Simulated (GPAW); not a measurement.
RuW:

```xyz
2
Lattice="2.7668 0.0000 0.0000 -1.3834 2.3961 0.0000 0.0000 0.0000 4.4622" Properties=species:S:1:pos:R:3 pbc="T T T"
W     1.3834    0.7987    0.0000
Ru    0.0000    0.0000    2.2311
```

The cell comes from a database or a generator and needn't be the stable form of this composition.

| Quantity | Value |
| --- | --- |
| Program | GPAW 26.7.0 |
| Task | single point |
| Functional | PBEsol |
| Potentials or basis | PAW data sets generated in the run's folder for this functional |
| Cutoff | 600 eV |
| Basis | pw |
| k mesh | 11 × 11 × 6 |
| Occupations | fermi-dirac, width 0.05 eV |
| Spin | no spin polarisation |

On this cell: pressure -6.0 GPa; largest force under 0.003 eV/Å; band gap on the k mesh none (metal or under the smearing width).

The same run follows on a disturbed copy (atoms moved at random, drawn with an rms of 0.05 Å):

```
CELL_PARAMETERS angstrom
2.76681 0.00000 0.00000
-1.38340 2.39613 0.00000
0.00000 0.00000 4.46224
ATOMIC_POSITIONS crystal
W 0.66662 0.34037 0.00089
Ru 0.99099 0.00295 0.50011
```

Q: What does the disturbed cell give?

A: The energy (extrapolated to zero smearing) moves by +0.4 meV/atom; pressure -6.0 GPa; largest force 0.065 eV/Å; band gap on the k mesh none (metal or under the smearing width).

Forces in eV/Å, atoms in the order of the input:
```
W   -0.056 -0.028 -0.018
Ru   0.056  0.028  0.018
```

Stress tensor (GPa, compression positive):
```
-4.68 -0.24  0.01
-0.24 -4.43  0.00
 0.01  0.00 -8.83
```

Run times: of two timed runs behind this (PBEsol single point; inputs of 2 atoms), the shorter needed 81 s of wall time and the longer 6 min, on one thread of Intel Xeon at 2.5 GHz (Skylake/Cascade Lake). The hosts were shared with other jobs, which can slow a run.
